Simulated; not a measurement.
# MoS2: other elements on the same sites, part 4 of 4

Aim: put other elements on the sites of MoS2 (S → Te; Mo → Ru), relax each crystal within the symmetry of the start, and see how size, gap and stability follow.

DFT PBEsol, scalar-relativistic, plane waves, PAW. Earlier steps stand in the parts before.

## (10) Relaxing cell and atoms (RuS2)

Contents of input.yaml:

```yaml
crystal:
  lattice:
    - [1.5485820542, 0.8940742659, 6.1932637969]
    - [-1.5485820542, 0.8940742659, 6.1932637969]
    - [0.0, -1.7881485317, 6.1932637969]
  atoms:
    - { symbol: Ru, position: [0.9997682906, 0.9997682906, 0.9997682906], spin: 0.41 }
    - { symbol: S, position: [0.4157504955, 0.4157504955, 0.4157504955] }
    - { symbol: S, position: [0.2504822139, 0.2504822139, 0.2504822139] }
basis:
  ecutwfc: 420
kpoints:
  mp_grid: { grid: [18, 18, 18] }
hamiltonian:
  xc: pbesol
scf:
  occupations: { method: gaussian, width: 0.1 }
output:
  forces: true
  stress: true
  eigenvalues: true
  populations: true
magnetization:
  spin_polarized: true
relax:
  adjacent_minimum: "off"
  f_tol: 0.01
  max_steps: 60
  cell: { stress_tol: 0.1 }
```

Run with:

```sh
> dft run input.yaml --threads 1 --pin off --max-ram 2560MiB --backend cpu --events-out ev --progress --plain --runs-dir out
```

The log of the run:

```text
Warning: RAYON_NUM_THREADS=1 ignored (pool sized by the plan → 1); use --threads N
basis.fft_grid_basis auto: the FFT boxes are laid along the combinations [[1, 0, -1], [0, 1, -1], [0, 0, 1]] of the cell's own vectors, 3.097, 3.097 and 6.446 Å long. The dense box has 24×24×45 points. Along the cell's own vectors, as sized, it would have 45×45×45, 3.52 times as many. Of the 6 symmetry operations that the crystal satisfies within crystal.symmetry.tolerance (time reversal apart; of a slab, those that keep its plane) the dense box along the cell's own vectors carries 6, and the one as laid loses 4 of those. basis.fft_grid_basis: typed keeps the cell's own vectors: state it where this run's energies or levels are differenced outside the engine with another run's, or held beside a run that keeps those vectors.
Engine: dft, x86_64-unknown-linux-gnu
Pseudopotentials: kind: paw
Pseudopotential: Ru, paw, valence charge 16, recommended cutoff 420 eV (normal), Ru.paw
Pseudopotential: S, paw, valence charge 6, recommended cutoff 420 eV (normal), S.paw
Functional definition: PBEsol
  exchange = pbesol_x
  correlation = pbesol_c
Crystal: 3 atoms, lattice volume = 51.449 Å³
Basis set: ecut = 420 eV, 999 PW (Γ), FFT grids on a1−a3, a2−a3, a3, exchange–correlation on 48×48×90 points (8 copies of the dense FFT grid, shifted against one another)
Bands: 19, of which v1, the nominal top of the filled ones, is band 14 counted from 1 (13 counted from 0)
Symmetry: 6 space group operations
Space group: R3m (ITA 160), of the structure as read, at distance tolerance 3.7e-5 Å
Magnetic group: BNS 160.65 (UNI 1295), of the structure as read, at distance tolerance 3.7e-5 Å
k-points: 580 of 5832 (time reversal used)
Non-local potential: Ru, projectors of the file, l = 0: 3, l = 1: 2, l = 2: 2, l = 3: 1
Non-local potential: S, projectors of the file, l = 0: 2, l = 1: 2, l = 2: 2
PAW form: soft (Blöchl's): semilocal exchange-correlation on the pseudo side does not see the compensation charge
PAW frozen core: Ru, regenerated for the run's functional, and the local potential with it (the file was generated under x = pbe(κ = 0.804, μ = 0.2195149727645171), c = pbe(β = 0.06672455060314922))
PAW frozen core: S, regenerated for the run's functional, and the local potential with it (the file was generated under x = pbe(κ = 0.804, μ = 0.2195149727645171), c = pbe(β = 0.06672455060314922))
PAW one-centre angular grid: Ru, 590 points (default); XC on 64 Gauss nodes
PAW one-centre angular grid: S, 110 points (default); XC on 64 Gauss nodes
Initial density: superposition of atomic densities (chi_scale 0.1, normalization cell)
Starting moments: Σ|m| = 0.41 μB on 1 of 3 sites
Initial wavefunctions: pseudopotential atomic-orbital guess
Functional: x = pbesol(κ = 0.804, μ = 0.12345679012345678), c = pbesol(β = 0.046)
SCF iter   1: F=—  HF=-7587.868154 eV  |F-HF|=—  |Δ(HF+E_count)|=         —  Δρ=4.07e-2 (↑4.07e-2 ↓3.89e-2)  dr2=3.32e0  dr2_m=4.60e-3  M=0.411 μB ∫|m|=0.413 μB  β_m=0.30  ethr=3.10e-3  ⟨swp⟩=5.4  Hψ=114071  notcnv=0
Mixer restart at iter 1: flushing history
preconditioner: auto → Kerker (q_TF=auto, 2.465 Å⁻¹)  [metal: Δε(μ)=0.001 eV  Ē_g=9.638 eV  σ=0.100 eV  W_gap=0.01  n_scr=16 (ndim 8)  ℏωp=23.2 eV  f_vac=0.006  D(μ)=3.57/eV (n_scr^D=36)]
spin=Collinear: Kerker preconditioning applied to the charge; magnetization (m = ρ↑ − ρ↓) channel mixes plain (no charge-response kernel on spin).
SCF iter   2: F=—  HF=-7586.963777 eV  |F-HF|=—  |Δ(HF+E_count)|=   9.04e-1  Δρ=2.45e-2 (↑2.45e-2 ↓2.31e-2)  dr2=9.12e-1  dr2_m=2.87e-3  M=0.412 μB ∫|m|=0.414 μB  β_m=0.47  ethr=3.10e-3  ⟨swp⟩=2.6  Hψ=47064  notcnv=0  defer=272
SCF iter   3: F=—  HF=-7586.639860 eV  |F-HF|=—  |Δ(HF+E_count)|=   3.24e-1  Δρ=8.09e-3 (↑8.09e-3 ↓7.95e-3)  dr2=1.61e-1  dr2_m=3.92e-4  M=0.395 μB ∫|m|=0.397 μB  β_m=0.73  ethr=3.10e-3  ⟨swp⟩=2.1  Hψ=36214  notcnv=0  defer=290
SCF iter   4: F=—  HF=-7586.670720 eV  |F-HF|=—  |Δ(HF+E_count)|=         —  Δρ=4.26e-3 (↑4.26e-3 ↓3.46e-3)  dr2=2.41e-2  dr2_m=5.18e-3  M=0.259 μB ∫|m|=0.262 μB  β_m=0.73  ethr=5.74e-4  ⟨swp⟩=2.1  Hψ=37462  notcnv=0  defer=444
Mixer restart at iter 4: flushing history
SCF iter   5: F=—  HF=-7586.666700 eV  |F-HF|=—  |Δ(HF+E_count)|=   4.02e-3  Δρ=2.75e-3 (↑2.27e-3 ↓2.75e-3)  dr2=1.14e-2  dr2_m=2.52e-3  M=0.209 μB ∫|m|=0.211 μB  β_m=0.86  ethr=8.62e-5  ⟨swp⟩=1.7  Hψ=30596  notcnv=0  defer=441
SCF iter   6: F=—  HF=-7586.664802 eV  |F-HF|=—  |Δ(HF+E_count)|=   1.90e-3  Δρ=1.95e-3 (↑1.95e-3 ↓8.12e-4)  dr2=3.03e-3  dr2_m=5.10e-4  M=0.127 μB ∫|m|=0.128 μB  β_m=0.76  ethr=4.08e-5  ⟨swp⟩=2.2  Hψ=28995  notcnv=0  defer=444
SCF iter   7: F=—  HF=-7586.664868 eV  |F-HF|=—  |Δ(HF+E_count)|=   6.68e-5  Δρ=8.30e-4 (↑8.30e-4 ↓5.13e-4)  dr2=4.12e-4  dr2_m=1.69e-4  M=0.084 μB ∫|m|=0.085 μB  β_m=0.88  ethr=1.08e-5  ⟨swp⟩=2.4  Hψ=35834  notcnv=0  defer=444
SCF iter   8: F=—  HF=-7586.664931 eV  |F-HF|=—  |Δ(HF+E_count)|=   6.28e-5  Δρ=4.38e-4 (↑2.10e-4 ↓4.38e-4)  dr2=1.13e-4  dr2_m=3.52e-5  M=0.034 μB ∫|m|=0.034 μB  β_m=0.94  ethr=1.47e-6  ⟨swp⟩=2.1  Hψ=37454  notcnv=0  defer=444
SCF iter   9: F=—  HF=-7586.665012 eV  |F-HF|=—  |Δ(HF+E_count)|=   8.05e-5  Δρ=2.33e-4 (↑1.52e-4 ↓2.33e-4)  dr2=1.35e-5  dr2_m=1.62e-5  M=0.022 μB ∫|m|=0.023 μB  β_m=0.97  ethr=4.04e-7  ⟨swp⟩=2.3  Hψ=33842  notcnv=0  defer=444
SCF iter  10: F=—  HF=-7586.665015 eV  |F-HF|=—  |Δ(HF+E_count)|=   3.49e-6  Δρ=8.69e-5 (↑8.69e-5 ↓4.21e-5)  dr2=2.16e-5  dr2_m=4.89e-7  M=0.006 μB ∫|m|=0.006 μB  β_m=0.99  ethr=4.82e-8  ⟨swp⟩=2.2  Hψ=38827  notcnv=0  defer=444
SCF iter  11: F=—  HF=-7586.665017 eV  |F-HF|=—  |Δ(HF+E_count)|=   1.54e-6  Δρ=4.48e-5 (↑4.48e-5 ↓1.95e-5)  dr2=4.08e-6  dr2_m=1.62e-7  M=0.002 μB ∫|m|=0.003 μB  β_m=0.99  ethr=4.82e-8  ⟨swp⟩=2.0  Hψ=26512  notcnv=0  defer=444
SCF iter  12: F=—  HF=-7586.665017 eV  |F-HF|=—  |Δ(HF+E_count)|=   6.21e-8  Δρ=6.22e-6 (↑4.34e-6 ↓6.22e-6)  dr2=1.22e-7  dr2_m=1.32e-9  M=0.000 μB ∫|m|=0.000 μB  β_m=1.00  ethr=1.46e-8  ⟨swp⟩=2.2  Hψ=29708  notcnv=0  defer=444
SCF iter  13: F=—  HF=-7586.665017 eV  |F-HF|=—  |Δ(HF+E_count)|=   1.55e-8  Δρ=3.40e-6 (↑2.33e-6 ↓3.40e-6)  dr2=3.83e-8  dr2_m=3.14e-10  M=0.000 μB ∫|m|=0.000 μB  β_m=1.00  ethr=4.35e-10  ⟨swp⟩=2.1  Hψ=28977  notcnv=0  defer=444
SCF iter  14: F=—  HF=-7586.665017 eV  |F-HF|=—  |Δ(HF+E_count)|=  3.21e-10  Δρ=1.32e-6 (↑1.32e-6 ↓9.85e-7)  dr2=5.72e-10  dr2_m=5.54e-10  M=0.000 μB ∫|m|=0.000 μB  β_m=1.00  ethr=1.37e-10  ⟨swp⟩=2.3  Hψ=29449  notcnv=0  defer=444
SCF iter  15: F=—  HF=-7586.665017 eV  |F-HF|=—  |Δ(HF+E_count)|=  3.87e-10  Δρ=1.49e-7 (↑1.49e-7 ↓1.00e-7)  dr2=4.31e-11  dr2_m=7.09e-13  M=0.000 μB ∫|m|=0.000 μB  β_m=1.00  ethr=2.04e-12  ⟨swp⟩=2.0  Hψ=38503  notcnv=0  defer=444
SCF iter  16: F=-7586.665017 eV  HF=-7586.665017 eV  |F-HF|=1.82e-11  |Δ(HF+E_count)|=  1.46e-11  Δρ=6.42e-8 (↑5.59e-8 ↓6.42e-8)  dr2=1.75e-11  dr2_m=2.68e-14  M=-0.000 μB ∫|m|=0.000 μB  ethr=1.00e-12  ⟨swp⟩=2.6  Hψ=56431  notcnv=0
WARN: the starting moments were not kept: the SCF closed with an absolute magnetisation of 2.3e-6 μB, where they sum to 0.41 μB in size (1 site). That is at most 0.1 of that sum. Measured as dr2_m measures the in/out step, that magnetisation stands 1.8e-12 eV from none, at or under the dr2_threshold of 1.0e-7 eV: it is no larger than a step whose dr2_m would equal this threshold. The system may hold no moment; this SCF shows only that its start led to no more than that. To try another start: raise the starting moments (crystal.atoms[].spin, magnetization.per_species, magnetization.initial_magnetization, or on a non-collinear deck that types none of these the spinor_matrix: blocks that start its atoms; where the total moment is fixed, keep their sum and leave initial_magnetization as it is; typed ones take the place of any that the run laid by itself, positive ones on a crystal's lanthanoids without a Hubbard term where scf.initial_density.shell_occupations: [] is typed) or, if the notice of its spin-set hold's release reads "site moments contracting" or "site moments show no strong build", lengthen the hold (scf.mixing.spin_hold: { on: { confirm: 4 } }). Each may lead to a state that holds a moment. A second SCF, from the converged charge density, with the starting moments and any scf.initial_density.shell_occupations laid on it anew, would have followed, and was not run: the deck does not ask for one (magnetization.retry_lost_moments is false, the default). To let it run, set magnetization.retry_lost_moments: true and run the deck again, where that key's refused combinations let it; where memory then withholds it, that run's warning says so.
SCF 1 converged in 16 iterations: F = -7586.665017 eV  dr2 = 1.75e-11
relax step   1: F+E_penalty+E_count = -7586.66501655 eV  Δ(F+E_penalty+E_count) = +0.000e0 eV  max|allowed force component| = 1.980e-1 eV/Å  Δτ_max = 0.0000 Å  P = +3.087 GPa  Ω = 51.449 Å³  (16 SCF iters, dr2 threshold 1.00e-7 eV, accepted)
[... 20 lines left out ...]
relax step   2: F+E_penalty+E_count = -7586.84095831 eV  Δ(F+E_penalty+E_count) = -1.759e-1 eV  max|allowed force component| = 3.448e-1 eV/Å  Δτ_max = 0.0345 Å  P = -2.046 GPa  Ω = 54.533 Å³  energy of the carried Pulay correction = -3.806e-4 eV  (10 SCF iters, dr2 threshold 3.00e-7 eV, accepted)
[... 17 lines left out ...]
relax step   3: F+E_penalty+E_count = -7586.87986592 eV  Δ(F+E_penalty+E_count) = -3.891e-2 eV  max|allowed force component| = 8.434e-3 eV/Å  Δτ_max = 0.0266 Å  P = -1.529 GPa  Ω = 53.306 Å³  energy of the carried Pulay correction = -2.319e-4 eV  (10 SCF iters, dr2 threshold 3.00e-7 eV, accepted)
[... 16 lines left out ...]
relax step   4: F+E_penalty+E_count = -7586.89772498 eV  Δ(F+E_penalty+E_count) = -1.786e-2 eV  max|allowed force component| = 1.235e-1 eV/Å  Δτ_max = 0.0792 Å  P = +0.544 GPa  Ω = 50.184 Å³  energy of the carried Pulay correction = +1.629e-4 eV  (9 SCF iters, dr2 threshold 3.00e-7 eV, accepted)
[... 16 lines left out ...]
relax step   5: F+E_penalty+E_count = -7586.89874229 eV  Δ(F+E_penalty+E_count) = -1.017e-3 eV  max|allowed force component| = 1.961e-2 eV/Å  Δτ_max = 0.0011 Å  P = +0.034 GPa  Ω = 50.346 Å³  energy of the carried Pulay correction = +1.417e-4 eV  (9 SCF iters, dr2 threshold 3.00e-7 eV, accepted)
Crystal: 3 atoms, lattice volume = 50.196 Å³
iter 1 solved again at ethr=3.10e-7 eV; its pass at ethr=3.10e-3 eV (dr2=8.67e-5 eV) is discarded
SCF iter   1: F=—  HF=-7586.898823 eV  |F-HF|=—  |Δ(HF+E_count)|=         —  Δρ=2.53e-4 (↑2.53e-4 ↓2.31e-4)  dr2=4.72e-5  dr2_m=4.86e-7  M=0.001 μB ∫|m|=0.001 μB  β_m=0.65  ethr=3.10e-7  ⟨swp⟩=3.1  Hψ=125821  notcnv=0
preconditioner: auto → none  [metal: Δε(μ)=0.000 eV  Ē_g=9.354 eV  σ=0.100 eV  W_gap=0.00  n_scr=2 (ndim 8)  ℏωp=23.4 eV  f_vac=0.004  D(μ)=2.84/eV (n_scr^D=28)]
SCF iter   2: F=—  HF=-7586.898813 eV  |F-HF|=—  |Δ(HF+E_count)|=   9.58e-6  Δρ=7.34e-5 (↑7.34e-5 ↓7.24e-5)  dr2=4.30e-6  dr2_m=1.27e-7  M=0.000 μB ∫|m|=0.000 μB  β_m=0.54  ethr=1.69e-7  ⟨swp⟩=2.7  Hψ=37632  notcnv=0
SCF iter   3: F=—  HF=-7586.898814 eV  |F-HF|=—  |Δ(HF+E_count)|=   3.91e-7  Δρ=3.36e-5 (↑3.36e-5 ↓3.17e-5)  dr2=3.61e-6  dr2_m=4.75e-8  M=0.000 μB ∫|m|=0.000 μB  β_m=0.46  ethr=1.54e-8  ⟨swp⟩=2.1  Hψ=33217  notcnv=0
Step cancelled. What follows is not a result of the run: it is the report of the last solve that finished, which converged after 9 SCF iterations.
Magnetization: 0.0000 μB (14.0000 up, 14.0000 down)
Absolute magnetization: 0.0000 μB (∫|ρ↑−ρ↓|, with the PAW one-centre terms)
Spin contamination: 0.0000 ħ² per cell (⟨S²⟩ above its minimum at these occupations)
Per-site moments (μB) at R_I (Å): [(3.6902151582319604e-6, 0.9716948120317808), (-5.145805828290868e-7, 0.9724021488620926), (-5.334651614684668e-7, 0.9716948120317808)]
Free energy (F): -7586.898742 eV
Harris-Foulkes:  -7586.898742 eV  (|F-HF|=4.26e-9)
Internal energy: -7586.884480 eV  (E = F + TS)
E sigma→0 (E₀):  -7586.891611 eV
Entropy (-TS):   -0.014263 eV (-4.754 meV/atom)
Fermi energy:    12.022925 eV
--- Per-component energies (eV) ---
  E_band       = -190.657630
  E_kinetic    = 728.424465
  E_local      = -2630.444938  (includes V_loc(G=0)·N_el)
  E_nonlocal   = 404.599245
  E_hartree    = 976.509067
  E_xc         = -381.200363
  E_vxc        = -412.810833  (∫ρ·V_xc dr)
  E_paw        = -4568.529423  (= ΣΔE_a)
  E_vpaw       = -233.447211  (= ΣTr[D̂ρ^β])
  E_aug_tail   = -0.000080  (compensation charges beyond the density's cutoff)
  E_ewald      = -2116.619648
  E_core_change = 0.377195  (= ΣΔE_core)
  E_smearing   = -0.014263  (= −TS)
  E_closure    = 0.000000  (closes the sum)
  Σ components = -7586.898742   (vs F -7586.898742, Δ=0.00e0)
--- Forces (eV/Å), atoms counted from 1 ---
  atom   1  Ru    -0.00000000    -0.00000000    -0.01378079
  atom   2  S     -0.00000000     0.00000000     0.01960518
  atom   3  S      0.00000000    -0.00000000    -0.00582543
  max |Σ_I F_I| component: 1.03e-6 eV/Å
--- Stress (GPa, compression-positive) ---
        0.032454      -0.000000       0.000000
       -0.000000       0.032454      -0.000000
        0.000000      -0.000000      -0.025592
  P = ⅓ Tr σ = 0.0131 GPa (0.131 kbar)
--- Band table (eV; the first three rows and the last of 1160) ---
  k-point 0 ↑: bands = ["-61.3345", "-31.4622", "-31.3256", "-31.3256", "-3.8684", "-1.3256", "4.1437", "7.1037", "7.1037", "8.0901", "8.0901", "10.2259", "11.9404", "12.6467", "12.6467", "13.5547", "13.5547", "16.5729", "18.8623"]
  k-point 1 ↑: bands = ["-61.3342", "-31.4615", "-31.3293", "-31.3264", "-3.8273", "-1.3184", "4.1888", "7.0413", "7.1454", "8.0351", "8.0431", "10.2058", "11.7806", "12.7013", "12.7276", "13.3941", "13.4952", "16.7763", "19.0527"]
  k-point 2 ↑: bands = ["-61.3334", "-31.4598", "-31.3400", "-31.3290", "-3.7067", "-1.2970", "4.3158", "6.8737", "7.2686", "7.8852", "7.9056", "10.1405", "11.3923", "12.8424", "12.9160", "13.0248", "13.3330", "17.2923", "19.4907"]
  k-point 579 ↓: bands = ["-61.3345", "-31.4622", "-31.3256", "-31.3256", "-3.3285", "-2.3420", "6.0049", "7.0600", "7.0600", "8.1557", "8.1557", "8.4458", "11.4055", "12.9421", "12.9421", "13.1973", "13.1973", "16.5929", "19.8244"]
End of that report.
Error: SIGTERM received: cancelled by the caller after 3 completed SCF iterations
```

Run time: 19 min. Hardware: 1 thread of Intel Xeon Platinum 8259CL at 2.50GHz (Skylake/Cascade Lake), shared host.

Time ran out before the run ended; nothing from it is used below.

## (11) Side by side

Lengths are those of the vectors of the cell that was run:

```
  swap  formula  volume (Å³/atom)  a (Å)  b (Å)  c (Å)  gap (eV)  space group  ΔH_f (eV/atom)
  none     MoS2             17.92  6.542  6.542  6.542    0.99 i    R3m (160)          -0.971
S → Te    Te2Mo             24.88  7.321  7.321  7.321    0.77 i    R3m (160)          -0.282
```

Lengths are those of the computed cell. Gaps are Kohn-Sham gaps over the whole zone (d direct, i indirect). ΔH_f is taken against the elements in their standard states, computed with the same functional; temperature and zero-point motion are left out.

## (12) Outcome

The summary covers parts 1 to 4.

```
      quantity                                           value
S → Te (Te2Mo)  24.88 Å³/atom, gap 0.77 eV, ΔH_f -0.28 eV/atom
```

**Reading.** The volume per atom moves by +38.8 % with S → Te. Both keep a gap; it moves in Te2Mo, from 0.99 to 0.77 eV. MoS2 has the lowest formation energy in this structure (-0.97 eV/atom). A negative value alone does not show stability: other structures and competing compounds were not computed. These runs have no spin-orbit coupling; with Te it would split and shift bands.
